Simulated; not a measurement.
# CrRuN3: what a guessed cell relaxes into

The task: take a trial cell of CrRuN3 to zero force and stress.

Method: DFT PBE, scalar-relativistic, plane waves, PAW.

**1. The starting structure**

It takes space group Pm-3m (No. 221, cubic). Conventional cell: a = 3.643 Å, b = 3.643 Å, c = 3.643 Å, α = 90.00°, β = 90.00°, γ = 90.00°. Cr (site symmetry m-3m) has 12 N at 2.58 Å as nearest neighbours. Ru (site symmetry m-3m) is surrounded by 6 N at 1.82 Å. N (site symmetry 4/mmm) has 2 Ru at 1.82 Å and 4 Cr at 2.58 Å as nearest neighbours.

As a file:

```
CELL_PARAMETERS angstrom
3.64270 0.00000 0.00000
0.00000 3.64270 0.00000
0.00000 0.00000 3.64270
ATOMIC_POSITIONS crystal
Cr 0.00000 0.00000 0.00000
Ru 0.50000 0.50000 0.50000
N 0.50000 0.50000 0.00000
N 0.50000 0.00000 0.50000
N 0.00000 0.50000 0.50000
```

Recipe of the guess: species swapped into a database cell of BaRuO3 (Pm-3m, No. 221), with Cr on the Ba sites and N on the O sites. Its size is a rough estimate.

**2. A first look at the guess**

File input.yaml:

```yaml
crystal:
  lattice:
    - [3.64269582, 0.0, 0.0]
    - [0.0, 3.64269582, 0.0]
    - [0.0, 0.0, 3.64269582]
  atoms:
    - { symbol: Cr, position: [0.0, 0.0, 0.0], spin: 3.0 }
    - { symbol: Ru, position: [0.5, 0.5, 0.5], spin: 1.0 }
    - { symbol: "N", position: [0.5, 0.5, 0.0] }
    - { symbol: "N", position: [0.5, 0.0, 0.5] }
    - { symbol: "N", position: [0.0, 0.5, 0.5] }
basis:
  ecutwfc: 420
kpoints:
  mp_grid: { grid: [6, 6, 6] }
hamiltonian:
  xc: pbe
scf:
  occupations: { method: gaussian, width: 0.1 }
  lower_state_search: "off"
output:
  forces: true
  stress: true
  eigenvalues: true
  populations: true
magnetization:
  spin_polarized: true
```

Launch:

```sh
> dft run input.yaml --threads 1 --pin off --max-ram 2560MiB --backend cpu --events-out ev --progress --plain --runs-dir out
```

Log (excerpt; [...] marks lines left out):

```text
[...]
SCF converged after 17 iterations
an eigenvalue changed by more than its tolerance at an iteration that met the thresholds in force, so the SCF went on 1 time: the last check found none over its tolerance
Magnetization: 3.4347 μB (24.2174 up, 20.7826 down)
Absolute magnetization: 4.8918 μB (∫|ρ↑−ρ↓|, with the PAW one-centre terms)
Spin contamination: 0.5054 ħ² per cell (⟨S²⟩ above its minimum at these occupations)
Per-site moments (μB) at R_I (Å): [(3.449032422810367, 1.0625071529002803), (0.25973699680219997, 0.7513060128750001), (-0.20117690944240355, 0.7513060128750001), (-0.20117690944240352, 0.7513060128750001), (-0.2011769094424036, 0.7513060128750001)]
Free energy (F): -10401.414902 eV
[...]
E sigma→0 (E₀):  -10401.407358 eV
Entropy (-TS):   -0.015088 eV (-3.018 meV/atom)
Fermi energy:    15.888740 eV
[...]
--- Forces (eV/Å), atoms counted from 1 ---
  atom   1  Cr     0.00000000     0.00000000     0.00000000
  atom   2  Ru     0.00000000     0.00000000     0.00000000
  atom   3  N      0.00000000     0.00000000    -0.00000000
  atom   4  N      0.00000000    -0.00000000    -0.00000000
  atom   5  N      0.00000000     0.00000000    -0.00000000
[...]
--- Stress (GPa, compression-positive) ---
       46.531382       0.000000      -0.000000
        0.000000      46.531382       0.000000
        0.000000       0.000000      46.531382
  P = ⅓ Tr σ = 46.5314 GPa (465.314 kbar)
--- Band table (eV; the first three rows and the last of 40) ---
[...]
--- Löwdin populations: 5 sites ---
  site symbol       q [e]    m [muB]
     0     Cr     13.0336     3.8070
     1     Ru     14.8373     0.3725
     2      N      5.6500    -0.2569
     3      N      5.6500    -0.2569
     4      N      5.6500    -0.2569
  spilling = 0.003981 (of n_electrons = 45.000000)
```

Run time: 6.7 s. Hardware: 1 thread of AMD EPYC 7R43 (Zen 3), shared host; peak memory 0.4 GiB.

Per atom:

```
atom  moment in the atom's sphere (μB)  Löwdin electrons
 Cr1                              3.45             13.03
 Ru2                              0.26             14.84
  N3                             -0.20              5.65
  N4                             -0.20              5.65
  N5                             -0.20              5.65
```

The Löwdin counts miss 0.18 of the 45 electrons, which the atomic orbitals do not span, so they are no charges.

From the probe: pressure 46.5 GPa, largest force 0.00 eV/Å, gap on this mesh none (metal). A cheap, loose relaxation comes first.

**3. A loose first relaxation**

Edit input.yaml of step 2 so:

```diff
@@ -27 +27,6 @@
   spin_polarized: true
+relax:
+  adjacent_minimum: "off"
+  f_tol: 0.04
+  max_steps: 70
+  cell: { stress_tol: 0.4 }
```

Launch:

```sh
> dft run input.yaml --threads 1 --pin off --max-ram 2560MiB --backend cpu --events-out ev --progress --plain --runs-dir out
```

Log:

```text
Warning: RAYON_NUM_THREADS=1 ignored (pool sized by the plan → 1); use --threads N
Engine: dft, x86_64-unknown-linux-gnu
Pseudopotentials: kind: paw
Pseudopotential: Cr, paw, valence charge 14, recommended cutoff 420 eV (normal), Cr.paw
Pseudopotential: Ru, paw, valence charge 16, recommended cutoff 420 eV (normal), Ru.paw
Pseudopotential: N, paw, valence charge 5, recommended cutoff 420 eV (normal), N.paw
Functional definition: PBE
  parameter kappa = 0.804
  parameter beta = 0.06672455060314922
  exchange = pbe_x(kappa = kappa, mu = beta*pi^2/3)
  correlation = pbe_c(beta = beta)
Crystal: 5 atoms, lattice volume = 48.336 Å³
Basis set: ecut = 420 eV, 949 PW (Γ), exchange–correlation on 50×50×50 points (8 copies of the dense FFT grid, shifted against one another)
Bands: 30, of which v1, the nominal top of the filled ones, is band 23 counted from 1 (22 counted from 0)
Symmetry: 48 space group operations
Space group: Pm-3m (ITA 221), of the structure as read, at distance tolerance 3.6e-5 Å
Magnetic group: BNS 221.92 (UNI 1594), of the structure as read, at distance tolerance 3.6e-5 Å
k-points: 20 of 216
Non-local potential: Cr, projectors of the file, l = 0: 3, l = 1: 2, l = 2: 3, l = 3: 1
Non-local potential: Ru, projectors of the file, l = 0: 3, l = 1: 2, l = 2: 2, l = 3: 1
Non-local potential: N, projectors of the file, l = 0: 2, l = 1: 2, l = 2: 1
PAW form: soft (Blöchl's): semilocal exchange-correlation on the pseudo side does not see the compensation charge
PAW one-centre angular grid: Cr, 590 points (default); XC on 64 Gauss nodes
PAW one-centre angular grid: Ru, 590 points (default); XC on 64 Gauss nodes
PAW one-centre angular grid: N, 110 points (default); XC on 64 Gauss nodes
Initial density: superposition of atomic densities (chi_scale 0.1, normalization cell, long waves kept (reshape's long-wave potential 0.01 eV rms))
Starting moments: Σ|m| = 4 μB on 2 of 5 sites
Initial wavefunctions: pseudopotential atomic-orbital guess
Functional: x = pbe(κ = 0.804, μ = 0.2195149727645171), c = pbe(β = 0.06672455060314922)
SCF iter   1: F=—  HF=-10406.609333 eV  |F-HF|=—  |Δ(HF+E_count)|=         —  Δρ=1.71e-1 (↑1.71e-1 ↓1.09e-1)  dr2=4.15e1  dr2_m=1.61e0  M=4.699 μB ∫|m|=4.699 μB  β_m=0.30  ethr=3.10e-3  ⟨swp⟩=5.0  Hψ=4102  notcnv=0
preconditioner: auto → Kerker (q_TF=auto, 2.696 Å⁻¹)  [metal: Δε(μ)=0.035 eV  Ē_g=9.591 eV  σ=0.100 eV  W_gap=0.19  n_scr=18 (ndim 8)  ℏωp=28.8 eV  f_vac=0.000  D(μ)=2.50/eV (n_scr^D=26)]
spin=Collinear: Kerker preconditioning applied to the charge; magnetization (m = ρ↑ − ρ↓) channel mixes plain (no charge-response kernel on spin).
SCF iter   2: F=—  HF=-10401.593253 eV  |F-HF|=—  |Δ(HF+E_count)|=    5.02e0  Δρ=6.41e-2 (↑6.41e-2 ↓4.21e-2)  dr2=4.57e0  dr2_m=3.23e-1  M=3.500 μB ∫|m|=3.947 μB  β_m=0.30  ethr=3.10e-3  ⟨swp⟩=3.0  Hψ=2807  notcnv=0  defer=38
SCF iter   3: F=—  HF=-10401.277194 eV  |F-HF|=—  |Δ(HF+E_count)|=   3.16e-1  Δρ=4.24e-2 (↑4.24e-2 ↓2.46e-2)  dr2=6.72e-1  dr2_m=2.41e-1  M=3.580 μB ∫|m|=4.474 μB  β_m=0.30  ethr=3.10e-3  ⟨swp⟩=2.1  Hψ=1948  notcnv=0  defer=39
SCF iter   4: F=—  HF=-10401.298869 eV  |F-HF|=—  |Δ(HF+E_count)|=   2.17e-2  Δρ=2.18e-2 (↑2.18e-2 ↓1.93e-2)  dr2=1.21e-1  dr2_m=8.50e-2  M=3.530 μB ∫|m|=4.449 μB  β_m=0.30  ethr=1.49e-3  ⟨swp⟩=2.1  Hψ=1582  notcnv=0  defer=36
SCF iter   5: F=—  HF=-10401.353451 eV  |F-HF|=—  |Δ(HF+E_count)|=   5.46e-2  Δρ=1.37e-2 (↑1.02e-2 ↓1.37e-2)  dr2=1.30e-1  dr2_m=4.56e-2  M=3.479 μB ∫|m|=4.462 μB  β_m=0.30  ethr=2.68e-4  ⟨swp⟩=2.5  Hψ=2220  notcnv=0  defer=38
SCF iter   6: F=—  HF=-10401.366588 eV  |F-HF|=—  |Δ(HF+E_count)|=   1.31e-2  Δρ=1.01e-2 (↑9.45e-3 ↓1.01e-2)  dr2=2.09e-3  dr2_m=4.18e-2  M=3.492 μB ∫|m|=4.586 μB  β_m=0.30  ethr=2.68e-4  ⟨swp⟩=1.8  Hψ=1304  notcnv=0  defer=38
SCF iter   7: F=—  HF=-10401.383988 eV  |F-HF|=—  |Δ(HF+E_count)|=   1.74e-2  Δρ=8.18e-3 (↑7.26e-3 ↓8.18e-3)  dr2=2.25e-3  dr2_m=2.61e-2  M=3.474 μB ∫|m|=4.632 μB  β_m=0.30  ethr=4.64e-6  ⟨swp⟩=2.0  Hψ=2312  notcnv=0  defer=38
SCF iter   8: F=—  HF=-10401.394529 eV  |F-HF|=—  |Δ(HF+E_count)|=   1.05e-2  Δρ=7.36e-3 (↑7.36e-3 ↓6.36e-3)  dr2=1.10e-3  dr2_m=2.08e-2  M=3.472 μB ∫|m|=4.691 μB  β_m=0.30  ethr=4.64e-6  ⟨swp⟩=2.0  Hψ=1784  notcnv=0  defer=38
Mixer restart at iter 8: flushing history
spin-set hold released at iteration 8 (site moments contracting): the magnetisation degrees of freedom join the quasi-Newton model from the next iteration; the mixer history was flushed
SCF iter   9: F=—  HF=-10401.401696 eV  |F-HF|=—  |Δ(HF+E_count)|=   7.17e-3  Δρ=5.84e-3 (↑5.84e-3 ↓5.20e-3)  dr2=5.36e-4  dr2_m=1.35e-2  M=3.463 μB ∫|m|=4.727 μB  β_m=0.57  ethr=2.45e-6  ⟨swp⟩=2.2  Hψ=1728  notcnv=0  defer=38
SCF iter  10: F=—  HF=-10401.414248 eV  |F-HF|=—  |Δ(HF+E_count)|=   1.26e-2  Δρ=2.05e-3 (↑2.05e-3 ↓9.80e-4)  dr2=1.32e-3  dr2_m=9.34e-4  M=3.441 μB ∫|m|=4.859 μB  β_m=0.71  ethr=1.19e-6  ⟨swp⟩=2.7  Hψ=2208  notcnv=0  defer=38
SCF iter  11: F=—  HF=-10401.414756 eV  |F-HF|=—  |Δ(HF+E_count)|=   5.08e-4  Δρ=1.90e-3 (↑1.90e-3 ↓5.04e-4)  dr2=2.19e-3  dr2_m=4.13e-4  M=3.429 μB ∫|m|=4.874 μB  β_m=0.63  ethr=1.19e-6  ⟨swp⟩=2.0  Hψ=2044  notcnv=0  defer=38
SCF iter  12: F=—  HF=-10401.414669 eV  |F-HF|=—  |Δ(HF+E_count)|=   8.71e-5  Δρ=8.23e-4 (↑8.23e-4 ↓3.32e-4)  dr2=4.40e-4  dr2_m=8.31e-5  M=3.432 μB ∫|m|=4.881 μB  β_m=0.81  ethr=1.19e-6  ⟨swp⟩=1.5  Hψ=1249  notcnv=0  defer=38
SCF iter  13: F=—  HF=-10401.414663 eV  |F-HF|=—  |Δ(HF+E_count)|=   6.03e-6  Δρ=2.81e-4 (↑2.81e-4 ↓1.01e-4)  dr2=7.55e-5  dr2_m=5.82e-6  M=3.433 μB ∫|m|=4.889 μB  β_m=0.62  ethr=9.78e-7  ⟨swp⟩=1.7  Hψ=1418  notcnv=0  defer=38
SCF iter  14: F=—  HF=-10401.414902 eV  |F-HF|=—  |Δ(HF+E_count)|=   2.39e-4  Δρ=3.58e-5 (↑3.58e-5 ↓2.74e-5)  dr2=5.68e-7  dr2_m=1.82e-7  M=3.434 μB ∫|m|=4.891 μB  β_m=0.81  ethr=1.68e-7  ⟨swp⟩=2.2  Hψ=1616  notcnv=0  defer=38
SCF iter  15: F=—  HF=-10401.414902 eV  |F-HF|=—  |Δ(HF+E_count)|=   2.70e-7  Δρ=1.89e-5 (↑1.89e-5 ↓1.19e-5)  dr2=2.25e-7  dr2_m=6.02e-8  M=3.435 μB ∫|m|=4.891 μB  β_m=0.90  ethr=1.26e-9  ⟨swp⟩=2.0  Hψ=1850  notcnv=0  defer=38
iter 16 did not close the SCF: its close was put off until two iterations running show no level that it waits for move by more than its bar (scf_convergence_deferred on its scf_iter line)
SCF iter  16: F=-10401.414902 eV  HF=-10401.414902 eV  |F-HF|=3.27e-8  |Δ(HF+E_count)|=   1.06e-8  Δρ=7.00e-6 (↑7.00e-6 ↓4.60e-6)  dr2=3.80e-8  dr2_m=8.03e-9  M=3.435 μB ∫|m|=4.892 μB  β_m=0.95  ethr=2.22e-10  ⟨swp⟩=7.5  Hψ=3951  notcnv=0
iter 17 did not close the SCF: its close was put off until two iterations running show no level that it waits for move by more than its bar (scf_convergence_deferred on its scf_iter line)
SCF iter  17: F=-10401.414902 eV  HF=-10401.414902 eV  |F-HF|=2.09e-10  |Δ(HF+E_count)|=  5.28e-11  Δρ=9.79e-7 (↑6.91e-7 ↓9.79e-7)  dr2=3.83e-10  dr2_m=2.18e-10  M=3.435 μB ∫|m|=4.892 μB  β_m=0.97  ethr=8.44e-11  ⟨swp⟩=2.0  Hψ=3287  notcnv=0
SCF iter  18: F=-10401.414902 eV  HF=-10401.414902 eV  |F-HF|=6.91e-11  |Δ(HF+E_count)|=  1.04e-10  Δρ=2.28e-7 (↑2.28e-7 ↓1.89e-7)  dr2=7.85e-11  dr2_m=5.12e-12  M=3.435 μB ∫|m|=4.892 μB  ethr=1.00e-12  ⟨swp⟩=1.0  Hψ=3202  notcnv=0
SCF 1 converged in 18 iterations: F = -10401.414902 eV  dr2 = 7.85e-11
relax step   1: F+E_penalty+E_count = -10401.41490226 eV  Δ(F+E_penalty+E_count) = +0.000e0 eV  max|allowed force component| = 1.178e-29 eV/Å  Δτ_max = 0.0000 Å  P = +46.531 GPa  Ω = 48.336 Å³  (18 SCF iters, dr2 threshold 1.00e-7 eV, accepted)
[... from here on, the SCF cycles and remarks between the steps are left out ...]
relax step   2: F+E_penalty+E_count = -10402.35848152 eV  Δ(F+E_penalty+E_count) = -9.436e-1 eV  max|allowed force component| = 1.381e-29 eV/Å  Δτ_max = 0.0000 Å  P = +6.706 GPa  Ω = 54.608 Å³  energy of the carried Pulay correction = -2.210e-2 eV  (11 SCF iters, dr2 threshold 5.00e-7 eV, accepted)
relax step   3: F+E_penalty+E_count = -10402.38463063 eV  Δ(F+E_penalty+E_count) = -2.615e-2 eV  max|allowed force component| = 8.362e-29 eV/Å  Δτ_max = 0.0000 Å  P = +1.315 GPa  Ω = 55.827 Å³  energy of the carried Pulay correction = -2.609e-2 eV  (7 SCF iters, dr2 threshold 5.00e-7 eV, accepted)
relax step   4: F+E_penalty+E_count = -10402.38489411 eV  Δ(F+E_penalty+E_count) = -2.635e-4 eV  max|allowed force component| = 3.681e-29 eV/Å  Δτ_max = 0.0000 Å  P = -0.013 GPa  Ω = 56.149 Å³  energy of the carried Pulay correction = -2.713e-2 eV  (6 SCF iters, dr2 threshold 5.00e-7 eV, accepted)
relax step   5: F+E_penalty+E_count = -10402.44357224 eV  Δ(F+E_penalty+E_count) = -5.868e-2 eV  max|allowed force component| = 7.068e-29 eV/Å  Δτ_max = 0.0000 Å  P = +1.477 GPa  Ω = 56.149 Å³  stress off target by 1.48e0 GPa  SCF on the basis re-selected at this cell (its energy is not comparable with the rows above)  (8 SCF iters)
relax step   6: F+E_penalty+E_count = -10402.44414320 eV  Δ(F+E_penalty+E_count) = -5.710e-4 eV  max|allowed force component| = 1.275e-29 eV/Å  Δτ_max = 0.0000 Å  P = +0.126 GPa  Ω = 56.510 Å³  energy of the carried Pulay correction = -1.225e-3 eV  (6 SCF iters, dr2 threshold 5.00e-7 eV, accepted)
relax step   7: F+E_penalty+E_count = -10402.44539893 eV  Δ(F+E_penalty+E_count) = -1.256e-3 eV  max|allowed force component| = 3.734e-30 eV/Å  Δτ_max = 0.0000 Å  P = +0.129 GPa  Ω = 56.510 Å³  stress off target by 1.29e-1 GPa  SCF on the basis re-selected at this cell (its energy is not comparable with the rows above)  (6 SCF iters)
basis re-selected at this cell: Δ(F+E_penalty+E_count) = -1.256e-3 eV, ΔP = +0.003 GPa vs the last step (what re-selecting the basis moved, of the pressure what is left beyond the Pulay correction that the steps carried, after the strain that the cell walked since its last selection, with what the two solves' SCF thresholds leave and, on support functions, any second-order correction that the steps lacked; it is no measure of the basis error at this ecutwfc). This SCF's stress stands 1.29e-1 GPa from its target on what of the cell is left free (relax.cell.stress_tol is 4.00e-1 GPa) and its largest allowed force component is 3.73e-30 eV/Å (relax.f_tol is 4.00e-2 eV/Å): within both
SCF converged after 6 iterations
Magnetization: 3.3898 μB (24.1949 up, 20.8051 down)
Absolute magnetization: 5.4877 μB (∫|ρ↑−ρ↓|, with the PAW one-centre terms)
Spin contamination: 0.7508 ħ² per cell (⟨S²⟩ above its minimum at these occupations)
Per-site moments (μB) at R_I (Å): [(3.6710270184557134, 1.119309935152519), (0.32059839861107603, 0.791471645395821), (-0.2951318420877467, 0.791471645395821), (-0.29513184208774684, 0.791471645395821), (-0.2951318420877464, 0.791471645395821)]
Free energy (F): -10402.445399 eV
Harris-Foulkes:  -10402.445399 eV  (|F-HF|=6.62e-10)
Internal energy: -10402.432151 eV  (E = F + TS)
E sigma→0 (E₀):  -10402.438775 eV
Entropy (-TS):   -0.013248 eV (-2.650 meV/atom)
Fermi energy:    12.816128 eV
--- Per-component energies (eV) ---
  E_band       = -412.959775
  E_kinetic    = 1232.660808
  E_local      = -3883.219567  (includes V_loc(G=0)·N_el)
  E_nonlocal   = 563.688540
  E_hartree    = 1415.332066
  E_xc         = -503.461676
  E_vxc        = -637.020316  (∫ρ·V_xc dr)
  E_paw        = -5038.601585  (= ΣΔE_a)
  E_vpaw       = -519.735287  (= ΣTr[D̂ρ^β])
  E_aug_tail   = 0.000380  (compensation charges beyond the density's cutoff)
  E_ewald      = -4188.831117
  E_smearing   = -0.013248  (= −TS)
  E_closure    = -0.000000  (closes the sum)
  Σ components = -10402.445399   (vs F -10402.445399, Δ=0.00e0)
--- Forces (eV/Å), atoms counted from 1 ---
  atom   1  Cr    -0.00000000    -0.00000000     0.00000000
  atom   2  Ru     0.00000000    -0.00000000    -0.00000000
  atom   3  N      0.00000000    -0.00000000     0.00000000
  atom   4  N      0.00000000    -0.00000000    -0.00000000
  atom   5  N      0.00000000    -0.00000000     0.00000000
  max |Σ_I F_I| component: 1.15e-29 eV/Å
--- Stress (GPa, compression-positive) ---
        0.129007      -0.000000      -0.000000
       -0.000000       0.129007      -0.000000
       -0.000000      -0.000000       0.129007
  P = ⅓ Tr σ = 0.1290 GPa (1.290 kbar)
--- Band table (eV; the first three rows and the last of 40) ---
  k-point 0 ↑: bands = ["-62.3420", "-60.1946", "-32.3384", "-32.3384", "-32.3384", "-31.5605", "-31.5605", "-31.5605", "-3.3646", "-1.6588", "-1.6588", "8.4741", "8.4741", "8.4741", "9.1791", "9.1791", "9.1791", "11.1900", "11.1900", "11.5957", "11.5957", "11.5957", "11.7375", "11.7375", "11.7375", "12.2202", "12.2202", "12.2202", "13.8758", "13.8758"]
[... 3 lines left out ...]
--- Relaxed structure (5 steps of the walk, 5 accepted, 2 SCFs on fresh bases) ---
  F+E_penalty+E_count = -10402.44539893 eV   max|allowed force component| = 3.734e-30 eV/Å   (the final SCF, on the basis selected at the relaxed cell)
  cell:  # Å, volume = 56.5099 Å³
    - [3.837438280707011, -2.00567548114702e-33, -2.5358077601098604e-33]
    - [-2.00567548114702e-33, 3.837438280707011, 0.0]
    - [-2.5358077601098604e-33, 0.0, 3.837438280707011]
  atoms:
    - { symbol: Cr, position: [4.648242656287414e-35, -2.89138316889237e-35, -3.634881698043484e-36] }
    - { symbol: Ru, position: [0.5, 0.5, 0.5] }
    - { symbol: N, position: [0.5, 0.5, 1.321775162930716e-36] }
    - { symbol: N, position: [0.5, 4.130547384129531e-36, 0.5] }
    - { symbol: N, position: [-6.388579954128928e-36, 0.5, 0.5] }
--- Löwdin populations: 5 sites ---
  site symbol       q [e]    m [muB]
     0     Cr     13.0295     4.0316
     1     Ru     14.8682     0.4403
     2      N      5.6418    -0.3720
     3      N      5.6418    -0.3720
     4      N      5.6418    -0.3720
  spilling = 0.003930 (of n_electrons = 45.000000)
```

Run time: 26 s. Hardware: 1 thread of AMD EPYC 7R43 (Zen 3), shared host; peak memory 0.43 GiB.

The steps of the relaxation:

| step | E - E(step 1) (eV/cell) | largest force component (eV/Å) | pressure (GPa) | volume (Å³) |
| --- | --- | --- | --- | --- |
| 1 | 0.0000 | 0.0000 | 46.53 | 48.34 |
| 2 | -0.9436 | 0.0000 | 6.71 | 54.61 |
| 3 | -0.9697 | 0.0000 | 1.31 | 55.83 |
| 4 | -0.9700 | 0.0000 | -0.01 | 56.15 |
| 5 | -1.0287 | 0.0000 | 1.48 | 56.15 |
| 6 | -1.0292 | 0.0000 | 0.13 | 56.51 |
| 7 | -1.0305 | 0.0000 | 0.13 | 56.51 |

Step 1 is the start. Steps 5, 7 each repeat the geometry before them on a plane-wave basis chosen anew, so the energy can jump there without any move.

|  | before | after | change |
| --- | --- | --- | --- |
| a (Å) | 3.643 | 3.837 | +5.3 % |
| b (Å) | 3.643 | 3.837 | +5.3 % |
| c (Å) | 3.643 | 3.837 | +5.3 % |
| volume (Å³/atom) | 9.67 | 11.30 | +16.9 % |
| shortest distance (Å) | 1.821 | 1.919 | +5.3 % |
| space group (0.01 Å) | Pm-3m | Pm-3m | same |

Forces and stress were held to the start's 48 operations: a distortion of lower symmetry was not tested.

Site by site:

```
atom  moment in the atom's sphere (μB)  Löwdin electrons
 Cr1                              3.67             13.03
 Ru2                              0.32             14.87
  N3                             -0.30              5.64
  N4                             -0.30              5.64
  N5                             -0.30              5.64
```

The Löwdin counts miss 0.18 of the 45 electrons, which the atomic orbitals do not span, so they are no charges.

[end of part 1 of 2]
